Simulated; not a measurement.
# GaHgS: what a guessed cell relaxes into

Where does this trial cell of GaHgS go when cell and atoms are let free, and does the end survive a random kick?

Method: DFT PBE, scalar-relativistic, plane waves, PAW.

### 1 The structure to begin with

The structure is tetragonal, space group P4/mmm (No. 123). Conventional cell: a = 3.969 Å, b = 3.969 Å, c = 4.043 Å, α = 90.00°, β = 90.00°, γ = 90.00°. Around Ga (site symmetry 4/mmm) lie 2 Hg at 2.02 Å and 4 S at 2.81 Å. Around Hg (site symmetry 4/mmm) lie 2 Ga at 2.02 Å. S (site symmetry 4/mmm) has 4 Ga at 2.81 Å as nearest neighbours.

Coordinates:

```
Ga Hg S
1.0
     3.96910    0.00000    0.00000
     0.00000    3.96910    0.00000
     0.00000    0.00000    4.04270
Ga Hg S
1 1 1
Direct
  0.50000 0.50000 0.00000
  0.50000 0.50000 0.50000
  0.00000 0.00000 0.00000
```

A structure generator made this guess: species swapped into a database cell of DyCoC (P4/mmm, No. 123), with S on the Dy sites, Hg on the Co sites and Ga on the C sites. Its size is a rough estimate.

### 2 A first look at the guess

The input, input.yaml:

```yaml
crystal:
  lattice:
    - [3.96910331, 0.0, 0.0]
    - [0.0, 3.96910331, 0.0]
    - [0.0, 0.0, 4.0426994]
  atoms:
    - { symbol: Ga, position: [0.5, 0.5, 0.0] }
    - { symbol: Hg, position: [0.5, 0.5, 0.5] }
    - { symbol: S, position: [0.0, 0.0, 0.0] }
basis:
  ecutwfc: 420
kpoints:
  mp_grid: { grid: [4, 4, 4] }
hamiltonian:
  xc: pbe
scf:
  occupations: { method: gaussian, width: 0.1 }
  lower_state_search: "off"
output:
  forces: true
  stress: true
  eigenvalues: true
```

On the command line:

```sh
$ dft run input.yaml --threads 1 --pin off --max-ram 2048MiB --backend cpu --events-out ev --progress --plain --runs-dir out
```

The program printed, shortened:

```text
Warning: RAYON_NUM_THREADS=1 ignored (pool sized by the plan → 1); use --threads N
[...]
Pseudopotentials: kind: paw
Pseudopotential: Ga, paw, valence charge 13, recommended cutoff 420 eV (normal), Ga.paw
Pseudopotential: Hg, paw, valence charge 20, recommended cutoff 420 eV (normal), Hg.paw
Pseudopotential: S, paw, valence charge 6, recommended cutoff 420 eV (normal), S.paw
Functional definition: PBE
[...]
Crystal: 3 atoms, lattice volume = 63.688 Å³
Basis set: ecut = 420 eV, 1245 PW (Γ), exchange–correlation on 54×54×60 points (8 copies of the dense FFT grid, shifted against one another)
Bands: 24, of which v1, the nominal top of the filled ones, is band 20 counted from 1 (19 counted from 0)
Symmetry: 16 space group operations
[...]
SCF iter   7: F=-18494.180774 eV  HF=-18494.180774 eV  |F-HF|=1.00e-7  |Δ(HF+E_count)|=   4.52e-7  Δρ=1.16e-5  dr2=7.65e-8  ethr=2.56e-10  ⟨swp⟩=5.0  Hψ=1997  notcnv=0
[...]
SCF converged after 7 iterations
Free energy (F): -18494.180774 eV
[...]
E sigma→0 (E₀):  -18494.178595 eV
Entropy (-TS):   -0.004358 eV (-1.453 meV/atom)
Fermi energy:    9.682508 eV
[...]
--- Forces (eV/Å), atoms counted from 1 ---
  atom   1  Ga    -0.00000000    -0.00000000     0.00000000
  atom   2  Hg     0.00000000     0.00000000     0.00000000
  atom   3  S     -0.00000000    -0.00000000     0.00000000
[...]
--- Stress (GPa, compression-positive) ---
       -3.637199       0.000000       0.000000
        0.000000      -3.637199       0.000000
        0.000000       0.000000     119.470244
  P = ⅓ Tr σ = 37.3986 GPa (373.986 kbar)
--- Band table (eV; the first three rows and the last of 18) ---
[... band rows left out ...]
[...]
```

It took 2 s on 1 thread of Arm Neoverse V1, shared host; peak memory 0.32 GiB.

From the probe: pressure 37.4 GPa, largest force 0.00 eV/Å, gap on this mesh none (metal). A cheap, loose relaxation comes first.

### 3 A loose first relaxation

Changes to input.yaml since step 2:

```diff
@@ -22 +22,6 @@
   eigenvalues: true
+relax:
+  adjacent_minimum: "off"
+  f_tol: 0.04
+  max_steps: 70
+  cell: { stress_tol: 0.4 }
```

On the command line:

```sh
$ dft run input.yaml --threads 1 --pin off --max-ram 2048MiB --backend cpu --events-out ev --progress --plain --runs-dir out
```

The program printed:

```text
Warning: RAYON_NUM_THREADS=1 ignored (pool sized by the plan → 1); use --threads N
Engine: dft, aarch64-unknown-linux-gnu
Pseudopotentials: kind: paw
Pseudopotential: Ga, paw, valence charge 13, recommended cutoff 420 eV (normal), Ga.paw
Pseudopotential: Hg, paw, valence charge 20, recommended cutoff 420 eV (normal), Hg.paw
Pseudopotential: S, paw, valence charge 6, recommended cutoff 420 eV (normal), S.paw
Functional definition: PBE
  parameter kappa = 0.804
  parameter beta = 0.06672455060314922
  exchange = pbe_x(kappa = kappa, mu = beta*pi^2/3)
  correlation = pbe_c(beta = beta)
Crystal: 3 atoms, lattice volume = 63.688 Å³
Basis set: ecut = 420 eV, 1245 PW (Γ), exchange–correlation on 54×54×60 points (8 copies of the dense FFT grid, shifted against one another)
Bands: 24, of which v1, the nominal top of the filled ones, is band 20 counted from 1 (19 counted from 0)
Symmetry: 16 space group operations
Space group: P4/mmm (ITA 123), of the structure as read, at distance tolerance 4.0e-5 Å
k-points: 18 of 64
Non-local potential: Ga, projectors of the file, l = 0: 2, l = 1: 2, l = 2: 3, l = 3: 1
Non-local potential: Hg, projectors of the file, l = 0: 3, l = 1: 2, l = 2: 2, l = 3: 1
Non-local potential: S, projectors of the file, l = 0: 2, l = 1: 2, l = 2: 2
PAW form: soft (Blöchl's): semilocal exchange-correlation on the pseudo side does not see the compensation charge
PAW one-centre angular grid: Ga, 590 points (default); XC on 64 Gauss nodes
PAW one-centre angular grid: Hg, 590 points (default); XC on 64 Gauss nodes
PAW one-centre angular grid: S, 110 points (default); XC on 64 Gauss nodes
Initial density: superposition of atomic densities (neutral atoms: chi_scale 0, normalization atom), corrected by the library's trained network
Initial wavefunctions: pseudopotential atomic-orbital guess
Functional: x = pbe(κ = 0.804, μ = 0.2195149727645171), c = pbe(β = 0.06672455060314922)
SCF iter   1: F=—  HF=-18494.191021 eV  |F-HF|=—  |Δ(HF+E_count)|=         —  Δρ=6.68e-3  dr2=4.16e-2  ethr=1.77e-3  ⟨swp⟩=6.3  Hψ=2008  notcnv=0
preconditioner: auto → Resta (q_TF=auto, 2.514 Å⁻¹)  ε∞=4.6  [insulator: Δε(μ)=0.193 eV  Ē_g=13.704 eV  σ=0.100 eV  W_gap=0.64  n_scr=18 (ndim 8)  ℏωp=25.9 eV  f_vac=0.002  D(μ)=0.77/eV (n_scr^D=0)  ε∞_Penn≈4.6]
SCF iter   2: F=—  HF=-18494.182383 eV  |F-HF|=—  |Δ(HF+E_count)|=   8.64e-3  Δρ=2.89e-3  dr2=5.82e-3  ethr=1.07e-4  ⟨swp⟩=1.7  Hψ=634  notcnv=0
SCF iter   3: F=—  HF=-18494.180782 eV  |F-HF|=—  |Δ(HF+E_count)|=   1.60e-3  Δρ=9.64e-4  dr2=7.26e-4  ethr=1.49e-5  ⟨swp⟩=2.3  Hψ=700  notcnv=0
SCF iter   4: F=—  HF=-18494.180690 eV  |F-HF|=—  |Δ(HF+E_count)|=   9.18e-5  Δρ=4.18e-4  dr2=6.81e-5  ethr=1.86e-6  ⟨swp⟩=2.0  Hψ=691  notcnv=0
SCF iter   5: F=—  HF=-18494.180767 eV  |F-HF|=—  |Δ(HF+E_count)|=   7.71e-5  Δρ=1.26e-4  dr2=9.71e-6  ethr=1.75e-7  ⟨swp⟩=2.0  Hψ=642  notcnv=0
SCF iter   6: F=—  HF=-18494.180773 eV  |F-HF|=—  |Δ(HF+E_count)|=   6.33e-6  Δρ=4.13e-5  dr2=1.12e-6  ethr=2.49e-8  ⟨swp⟩=2.0  Hψ=694  notcnv=0
SCF iter   7: F=-18494.180774 eV  HF=-18494.180774 eV  |F-HF|=1.00e-7  |Δ(HF+E_count)|=   4.52e-7  Δρ=1.16e-5  dr2=7.65e-8  ethr=2.56e-10  ⟨swp⟩=5.0  Hψ=1997  notcnv=0
SCF 1 converged in 7 iterations: F = -18494.180774 eV  dr2 = 7.65e-8
relax step   1: F+E_penalty+E_count = -18494.18077385 eV  Δ(F+E_penalty+E_count) = +0.000e0 eV  max|allowed force component| = 2.445e-29 eV/Å  Δτ_max = 0.0000 Å  P = +37.399 GPa  Ω = 63.688 Å³  (7 SCF iters, dr2 threshold 1.00e-7 eV, accepted)
Crystal: 3 atoms, lattice volume = 66.558 Å³
Basis set: ecut = 420 eV, 1303 PW (Γ), exchange–correlation on 54×54×60 points (8 copies of the dense FFT grid, shifted against one another)
Initial density: handed on by an earlier stage of this run
Initial wavefunctions: those handed on with the density
iter 1 solved again at ethr=1.30e-5 eV; its pass at ethr=3.10e-3 eV (dr2=5.06e-3 eV) is discarded
SCF iter   1: F=—  HF=-18496.051518 eV  |F-HF|=—  |Δ(HF+E_count)|=         —  Δρ=3.44e-3  dr2=5.55e-3  ethr=1.30e-5  ⟨swp⟩=1.9  Hψ=2680  notcnv=0
preconditioner: auto → LDOS  [insulator: Δε(μ)=0.196 eV  Ē_g=13.409 eV  σ=0.100 eV  W_gap=0.82  n_scr=18 (ndim 8)  ℏωp=25.3 eV  f_vac=0.015  D(μ)=1.03/eV (n_scr^D=6)  ε∞_Penn≈4.6  β→1.0]
SCF iter   2: F=—  HF=-18496.050778 eV  |F-HF|=—  |Δ(HF+E_count)|=   7.40e-4  Δρ=1.69e-3  dr2=2.07e-3  ethr=1.30e-5  ⟨swp⟩=2.0  Hψ=739  notcnv=0
SCF iter   3: F=—  HF=-18496.050134 eV  |F-HF|=—  |Δ(HF+E_count)|=   6.44e-4  Δρ=1.05e-3  dr2=6.65e-4  ethr=5.30e-6  ⟨swp⟩=2.0  Hψ=757  notcnv=0
SCF iter   4: F=—  HF=-18496.049750 eV  |F-HF|=—  |Δ(HF+E_count)|=   3.84e-4  Δρ=3.11e-4  dr2=7.35e-5  ethr=1.71e-6  ⟨swp⟩=2.0  Hψ=661  notcnv=0
SCF iter   5: F=—  HF=-18496.049815 eV  |F-HF|=—  |Δ(HF+E_count)|=   6.44e-5  Δρ=7.74e-5  dr2=4.81e-6  ethr=1.89e-7  ⟨swp⟩=2.2  Hψ=751  notcnv=0
SCF iter   6: F=-18496.049810 eV  HF=-18496.049810 eV  |F-HF|=1.50e-7  |Δ(HF+E_count)|=   4.57e-6  Δρ=1.23e-5  dr2=1.22e-7  ethr=7.69e-10  ⟨swp⟩=5.4  Hψ=2384  notcnv=0
SCF 2 converged in 6 iterations: F = -18496.049810 eV  dr2 = 1.22e-7
relax step   2: F+E_penalty+E_count = -18496.04981006 eV  Δ(F+E_penalty+E_count) = -1.869e0 eV  max|allowed force component| = 6.434e-28 eV/Å  Δτ_max = 0.0000 Å  P = +22.746 GPa  Ω = 66.558 Å³  energy of the carried Pulay correction = -1.319e-3 eV  (6 SCF iters, dr2 threshold 3.00e-7 eV, accepted)
Crystal: 3 atoms, lattice volume = 68.807 Å³
Basis set: ecut = 420 eV, 1343 PW (Γ), exchange–correlation on 54×54×60 points (8 copies of the dense FFT grid, shifted against one another)
iter 1 solved again at ethr=1.63e-5 eV; its pass at ethr=3.10e-3 eV (dr2=6.37e-3 eV) is discarded
SCF iter   1: F=—  HF=-18497.247278 eV  |F-HF|=—  |Δ(HF+E_count)|=         —  Δρ=3.43e-3  dr2=6.50e-3  ethr=1.63e-5  ⟨swp⟩=1.9  Hψ=2877  notcnv=0
preconditioner: auto → LDOS  [insulator: Δε(μ)=0.148 eV  Ē_g=13.129 eV  σ=0.100 eV  W_gap=0.69  n_scr=18 (ndim 8)  ℏωp=24.9 eV  f_vac=0.023  D(μ)=1.26/eV (n_scr^D=6)  ε∞_Penn≈4.6  β→1.0]
SCF iter   2: F=—  HF=-18497.246354 eV  |F-HF|=—  |Δ(HF+E_count)|=   9.25e-4  Δρ=1.99e-3  dr2=3.13e-3  ethr=1.63e-5  ⟨swp⟩=2.1  Hψ=759  notcnv=0
SCF iter   3: F=—  HF=-18497.245609 eV  |F-HF|=—  |Δ(HF+E_count)|=   7.44e-4  Δρ=9.60e-4  dr2=6.60e-4  ethr=8.03e-6  ⟨swp⟩=2.0  Hψ=748  notcnv=0
SCF iter   4: F=—  HF=-18497.245340 eV  |F-HF|=—  |Δ(HF+E_count)|=   2.69e-4  Δρ=2.85e-4  dr2=5.75e-5  ethr=1.69e-6  ⟨swp⟩=2.0  Hψ=775  notcnv=0
SCF iter   5: F=—  HF=-18497.245443 eV  |F-HF|=—  |Δ(HF+E_count)|=   1.03e-4  Δρ=6.91e-5  dr2=5.09e-6  ethr=1.47e-7  ⟨swp⟩=2.0  Hψ=726  notcnv=0
SCF iter   6: F=-18497.245439 eV  HF=-18497.245439 eV  |F-HF|=3.87e-8  |Δ(HF+E_count)|=   4.26e-6  Δρ=1.53e-5  dr2=1.47e-7  ethr=7.69e-10  ⟨swp⟩=6.3  Hψ=2575  notcnv=0
SCF 3 converged in 6 iterations: F = -18497.245439 eV  dr2 = 1.47e-7
relax step   3: F+E_penalty+E_count = -18497.24543850 eV  Δ(F+E_penalty+E_count) = -1.196e0 eV  max|allowed force component| = 3.471e-29 eV/Å  Δτ_max = 0.0000 Å  P = +13.061 GPa  Ω = 68.807 Å³  energy of the carried Pulay correction = -2.383e-3 eV  (6 SCF iters, dr2 threshold 3.00e-7 eV, accepted)
[... from here on, the SCF cycles and remarks between the steps are left out ...]
relax step   4: F+E_penalty+E_count = -18498.02723169 eV  Δ(F+E_penalty+E_count) = -7.818e-1 eV  max|allowed force component| = 3.418e-29 eV/Å  Δτ_max = 0.0000 Å  P = +7.533 GPa  Ω = 68.799 Å³  energy of the carried Pulay correction = -2.654e-3 eV  (6 SCF iters, dr2 threshold 3.00e-7 eV, accepted)
relax step   5: F+E_penalty+E_count = -18498.45961994 eV  Δ(F+E_penalty+E_count) = -4.324e-1 eV  max|allowed force component| = 3.471e-29 eV/Å  Δτ_max = 0.0000 Å  P = +3.633 GPa  Ω = 69.201 Å³  energy of the carried Pulay correction = -3.063e-3 eV  (6 SCF iters, dr2 threshold 3.00e-7 eV, accepted)
relax step   6: F+E_penalty+E_count = -18498.69434235 eV  Δ(F+E_penalty+E_count) = -2.347e-1 eV  max|allowed force component| = 3.313e-29 eV/Å  Δτ_max = 0.0000 Å  P = +2.711 GPa  Ω = 66.752 Å³  energy of the carried Pulay correction = -2.464e-3 eV  (7 SCF iters, dr2 threshold 3.00e-7 eV, accepted)
relax step   7: F+E_penalty+E_count = -18498.73377945 eV  Δ(F+E_penalty+E_count) = -3.944e-2 eV  max|allowed force component| = 1.262e-29 eV/Å  Δτ_max = 0.0000 Å  P = -1.381 GPa  Ω = 69.653 Å³  energy of the carried Pulay correction = -3.735e-3 eV  (7 SCF iters, dr2 threshold 3.00e-7 eV, accepted)
relax step   8: F+E_penalty+E_count = -18498.74159748 eV  Δ(F+E_penalty+E_count) = -7.818e-3 eV  max|allowed force component| = 2.853e-29 eV/Å  Δτ_max = 0.0000 Å  P = +0.132 GPa  Ω = 67.535 Å³  energy of the carried Pulay correction = -2.963e-3 eV  (7 SCF iters, dr2 threshold 3.00e-7 eV, accepted)
relax step   9: F+E_penalty+E_count = -18498.89884502 eV  Δ(F+E_penalty+E_count) = -1.572e-1 eV  max|allowed force component| = 1.236e-29 eV/Å  Δτ_max = 0.0000 Å  P = +2.851 GPa  Ω = 67.535 Å³  stress off target by 7.64e0 GPa  SCF on the basis re-selected at this cell (its energy is not comparable with the rows above)  (8 SCF iters)
relax step  10: F+E_penalty+E_count = -18498.96634882 eV  Δ(F+E_penalty+E_count) = -6.750e-2 eV  max|allowed force component| = 5.456e-30 eV/Å  Δτ_max = 0.0000 Å  P = +1.511 GPa  Ω = 68.974 Å³  energy of the carried Pulay correction = -3.881e-4 eV  (7 SCF iters, dr2 threshold 3.00e-7 eV, accepted)
relax step  11: F+E_penalty+E_count = -18499.01660444 eV  Δ(F+E_penalty+E_count) = -5.026e-2 eV  max|allowed force component| = 5.154e-29 eV/Å  Δτ_max = 0.0000 Å  P = +0.935 GPa  Ω = 70.532 Å³  energy of the carried Pulay correction = -8.328e-4 eV  (7 SCF iters, dr2 threshold 3.00e-7 eV, accepted)
relax step  12: F+E_penalty+E_count = -18499.04818848 eV  Δ(F+E_penalty+E_count) = -3.158e-2 eV  max|allowed force component| = 9.466e-29 eV/Å  Δτ_max = 0.0000 Å  P = +0.643 GPa  Ω = 71.592 Å³  energy of the carried Pulay correction = -1.155e-3 eV  (6 SCF iters, dr2 threshold 3.00e-7 eV, accepted)
relax step  13: F+E_penalty+E_count = -18499.05113028 eV  Δ(F+E_penalty+E_count) = -2.942e-3 eV  max|allowed force component| = 1.801e-29 eV/Å  Δτ_max = 0.0000 Å  P = +0.182 GPa  Ω = 72.741 Å³  energy of the carried Pulay correction = -1.506e-3 eV  (6 SCF iters, dr2 threshold 3.00e-7 eV, accepted)
Basis set: ecut = 420 eV, 1415 PW (Γ), exchange–correlation on 48×48×80 points (8 copies of the dense FFT grid, shifted against one another)
iter 1 solved again at ethr=1.00e-7 eV; its pass at ethr=3.10e-3 eV (dr2=3.91e-5 eV) is discarded
SCF iter   1: F=—  HF=-18499.047472 eV  |F-HF|=—  |Δ(HF+E_count)|=         —  Δρ=9.06e-4  dr2=1.59e-5  ethr=1.00e-7  ⟨swp⟩=3.0  Hψ=2906  notcnv=0
preconditioner: auto → LDOS  [insulator: Δε(μ)=0.210 eV  Ē_g=12.559 eV  σ=0.100 eV  W_gap=0.60  n_scr=16 (ndim 8)  ℏωp=24.2 eV  f_vac=0.035  D(μ)=1.65/eV (n_scr^D=6)  ε∞_Penn≈4.7  β→1.0]
SCF iter   2: F=—  HF=-18499.053262 eV  |F-HF|=—  |Δ(HF+E_count)|=   5.79e-3  Δρ=5.45e-5  dr2=2.79e-6  ethr=4.07e-8  ⟨swp⟩=2.0  Hψ=612  notcnv=0
SCF iter   3: F=—  HF=-18499.053261 eV  |F-HF|=—  |Δ(HF+E_count)|=   7.87e-7  Δρ=4.60e-5  dr2=1.47e-6  ethr=7.16e-9  ⟨swp⟩=2.0  Hψ=764  notcnv=0
SCF iter   4: F=—  HF=-18499.053261 eV  |F-HF|=—  |Δ(HF+E_count)|=   2.88e-7  Δρ=8.29e-6  dr2=5.87e-8  ethr=3.76e-9  ⟨swp⟩=2.1  Hψ=619  notcnv=0
SCF iter   5: F=—  HF=-18499.053261 eV  |F-HF|=—  |Δ(HF+E_count)|=   3.74e-9  Δρ=3.11e-6  dr2=6.22e-9  ethr=1.51e-10  ⟨swp⟩=2.6  Hψ=756  notcnv=0
SCF iter   6: F=-18499.053261 eV  HF=-18499.053261 eV  |F-HF|=1.66e-9  |Δ(HF+E_count)|=   1.10e-9  Δρ=1.15e-6  dr2=1.28e-9  ethr=4.92e-12  ⟨swp⟩=4.1  Hψ=1533  notcnv=0
SCF 14 converged in 6 iterations: F = -18499.053261 eV  dr2 = 1.28e-9
relax step  14: F+E_penalty+E_count = -18499.05326076 eV  Δ(F+E_penalty+E_count) = -2.130e-3 eV  max|allowed force component| = 2.419e-29 eV/Å  Δτ_max = 0.0000 Å  P = +0.214 GPa  Ω = 72.741 Å³  stress off target by 3.66e-1 GPa  SCF on the basis re-selected at this cell (its energy is not comparable with the rows above)  (6 SCF iters)
basis re-selected at this cell: Δ(F+E_penalty+E_count) = -2.130e-3 eV, ΔP = +0.032 GPa vs the last step (what re-selecting the basis moved, of the pressure what is left beyond the Pulay correction that the steps carried, after the strain that the cell walked since its last selection, with what the two solves' SCF thresholds leave and, on support functions, any second-order correction that the steps lacked; it is no measure of the basis error at this ecutwfc). The dense FFT grid was sized anew with the basis: this SCF ran on 24×24×40 points, the steps before it on 25×25×36, so part of this shift can come from that change (see relax.cell in the input reference). This SCF's stress stands 3.66e-1 GPa from its target on what of the cell is left free (relax.cell.stress_tol is 4.00e-1 GPa) and its largest allowed force component is 2.42e-29 eV/Å (relax.f_tol is 4.00e-2 eV/Å): within both
SCF converged after 6 iterations
Free energy (F): -18499.053261 eV
Harris-Foulkes:  -18499.053261 eV  (|F-HF|=1.66e-9)
Internal energy: -18499.045044 eV  (E = F + TS)
E sigma→0 (E₀):  -18499.049153 eV
Entropy (-TS):   -0.008216 eV (-2.739 meV/atom)
Fermi energy:    8.588980 eV
--- Per-component energies (eV) ---
  E_band       = -552.866249
  E_kinetic    = 825.781330
  E_local      = -5329.596969  (includes V_loc(G=0)·N_el)
  E_nonlocal   = 525.872981
  E_hartree    = 2345.907611
  E_xc         = -385.874244
  E_vxc        = -406.465363  (∫ρ·V_xc dr)
  E_paw        = -12534.473150  (= ΣΔE_a)
  E_vpaw       = -860.274692  (= ΣTr[D̂ρ^β])
  E_aug_tail   = 0.000805  (compensation charges beyond the density's cutoff)
  E_ewald      = -3946.663408
  E_smearing   = -0.008216  (= −TS)
  E_closure    = -0.000000  (closes the sum)
  Σ components = -18499.053261   (vs F -18499.053261, Δ=0.00e0)
--- Forces (eV/Å), atoms counted from 1 ---
  atom   1  Ga     0.00000000     0.00000000     0.00000000
  atom   2  Hg    -0.00000000     0.00000000     0.00000000
  atom   3  S      0.00000000     0.00000000     0.00000000
  max |Σ_I F_I| component: 2.21e-29 eV/Å
--- Stress (GPa, compression-positive) ---
        0.137321       0.000000       0.000000
        0.000000       0.137321       0.000000
        0.000000       0.000000       0.366296
  P = ⅓ Tr σ = 0.2136 GPa (2.136 kbar)
--- Band table (eV; the first three rows and the last of 18) ---
  k-point 0: bands = ["-106.0916", "-54.5899", "-54.5100", "-54.5100", "-6.9081", "-6.6331", "-6.6114", "-6.5964", "-6.5964", "-5.4292", "1.5759", "1.6676", "2.1485", "2.1485", "2.3694", "3.1261", "4.1890", "5.4189", "5.4189", "7.2241", "10.8266", "13.3146", "16.0397", "16.0397"]
  k-point 1: bands = ["-106.0916", "-54.5899", "-54.5100", "-54.5100", "-6.9064", "-6.6330", "-6.6114", "-6.5957", "-6.5957", "-5.3993", "1.5578", "1.6681", "2.1302", "2.1302", "2.3694", "2.4819", "4.9847", "5.4602", "5.4602", "7.0969", "11.2948", "13.2941", "15.7110", "15.7110"]
  k-point 2: bands = ["-106.0916", "-54.5899", "-54.5100", "-54.5100", "-6.9047", "-6.6330", "-6.6114", "-6.5951", "-6.5951", "-5.3688", "1.5119", "1.6686", "2.1123", "2.1123", "2.1446", "2.3694", "5.4711", "5.5015", "5.5015", "7.0377", "11.9894", "13.2739", "14.2627", "15.4270"]
  k-point 17: bands = ["-106.0915", "-54.5894", "-54.5140", "-54.5140", "-6.9776", "-6.6358", "-6.6150", "-6.6150", "-6.5317", "-3.3988", "1.6501", "1.6501", "1.7834", "1.8047", "2.5871", "3.0773", "3.0773", "3.6897", "6.5732", "6.7231", "10.2068", "10.2068", "15.2998", "16.1827"]
--- Relaxed structure (12 steps of the walk, 12 accepted, 2 SCFs on fresh bases) ---
  F+E_penalty+E_count = -18499.05326076 eV   max|allowed force component| = 2.419e-29 eV/Å   (the final SCF, on the basis selected at the relaxed cell)
  cell:  # Å, volume = 72.7406 Å³
    - [3.550715795186937, -2.2970055756188983e-33, 0.0]
    - [-2.2970055756188983e-33, 3.5507157951869366, 0.0]
    - [0.0, 0.0, 5.769589371474227]
  atoms:
    - { symbol: Ga, position: [0.5, 0.5, 0.0] }
    - { symbol: Hg, position: [0.5, 0.5, 0.5] }
    - { symbol: S, position: [-1.9284709738815844e-33, -2.775241344608064e-34, 0.0] }
```

It took 32 s on 1 thread of Arm Neoverse V1, shared host; peak memory 0.35 GiB.

The steps of the relaxation:

| step | energy from step 1 (eV/cell) | largest force component (eV/Å) | pressure (GPa) | volume (Å³) |
| --- | --- | --- | --- | --- |
| 1 | 0.0000 | 0.0000 | 37.40 | 63.69 |
| 2 | -1.8690 | 0.0000 | 22.75 | 66.56 |
| 3 | -3.0647 | 0.0000 | 13.06 | 68.81 |
| 4 | -3.8465 | 0.0000 | 7.53 | 68.80 |
| 5 | -4.2788 | 0.0000 | 3.63 | 69.20 |
| 6 | -4.5136 | 0.0000 | 2.71 | 66.75 |
| 7 | -4.5530 | 0.0000 | -1.38 | 69.65 |
| 8 | -4.5608 | 0.0000 | 0.13 | 67.54 |
| 9 | -4.7181 | 0.0000 | 2.85 | 67.54 |
| 10 | -4.7856 | 0.0000 | 1.51 | 68.97 |
| 11 | -4.8358 | 0.0000 | 0.93 | 70.53 |
| 12 | -4.8674 | 0.0000 | 0.64 | 71.59 |
| 13 | -4.8704 | 0.0000 | 0.18 | 72.74 |
| 14 | -4.8725 | 0.0000 | 0.21 | 72.74 |

Step 1 is the start. Steps 9, 14 each repeat the geometry before them on a plane-wave basis chosen anew, so the energy can jump there without any move.

|  | before | after | change |
| --- | --- | --- | --- |
| a (Å) | 3.969 | 3.551 | -10.5 % |
| b (Å) | 3.969 | 3.551 | -10.5 % |
| c (Å) | 4.043 | 5.770 | +42.7 % |
| volume (Å³/atom) | 21.23 | 24.25 | +14.2 % |
| shortest distance (Å) | 2.021 | 2.511 | +24.2 % |
| space group (0.01 Å) | P4/mmm | P4/mmm | same |

Forces and stress were held to the start's 16 operations: a distortion of lower symmetry was not tested.

### 4 Another rough relaxation

The end of the coarse run is made exact in the group found at a tolerance of 0.06 Å and reduced to its primitive cell.

Changes to input.yaml since step 3:

```diff
@@ -2,5 +2,5 @@
   lattice:
-    - [3.96910331, 0.0, 0.0]
-    - [0.0, 3.96910331, 0.0]
-    - [0.0, 0.0, 4.0426994]
+    - [3.5507157952, 0.0, 0.0]
+    - [0.0, 3.5507157952, 0.0]
+    - [0.0, 0.0, 5.7695893715]
   atoms:
@@ -12,3 +12,3 @@
 kpoints:
-  mp_grid: { grid: [4, 4, 4] }
+  mp_grid: { grid: [6, 6, 4] }
 hamiltonian:
```

On the command line:

```sh
$ dft run input.yaml --threads 1 --pin off --max-ram 2048MiB --backend cpu --events-out ev --progress --plain --runs-dir out
```

The program printed, shortened:

```text
[...]
relax step   4: F+E_penalty+E_count = -18499.10273615 eV  Δ(F+E_penalty+E_count) = -2.233e-4 eV  max|allowed force component| = 1.412e-28 eV/Å  Δτ_max = 0.0000 Å  P = -0.030 GPa  Ω = 73.900 Å³  stress off target by 7.74e-2 GPa  SCF on the basis re-selected at this cell (its energy is not [...]
SCF converged after 4 iterations
Free energy (F): -18499.102736 eV
[...]
E sigma→0 (E₀):  -18499.102097 eV
[...]
  cell:  # Å, volume = 73.8999 Å³
    - [3.548565999650162, -2.5596711920236346e-35, 0.0]
    - [-2.5596711920236346e-35, 3.548565999650162, 0.0]
    - [0.0, 0.0, 5.868651833543829]
  atoms:
    - { symbol: Ga, position: [0.49999999999999994, 0.49999999999999994, 0.0] }
    - { symbol: Hg, position: [0.49999999999999994, 0.49999999999999994, 0.5] }
    - { symbol: S, position: [-1.3783065433001783e-36, -6.179757119680544e-38, 0.0] }
```

It took 11 s on 1 thread of Arm Neoverse V1, shared host; peak memory 0.37 GiB.

[end of part 1 of 3]
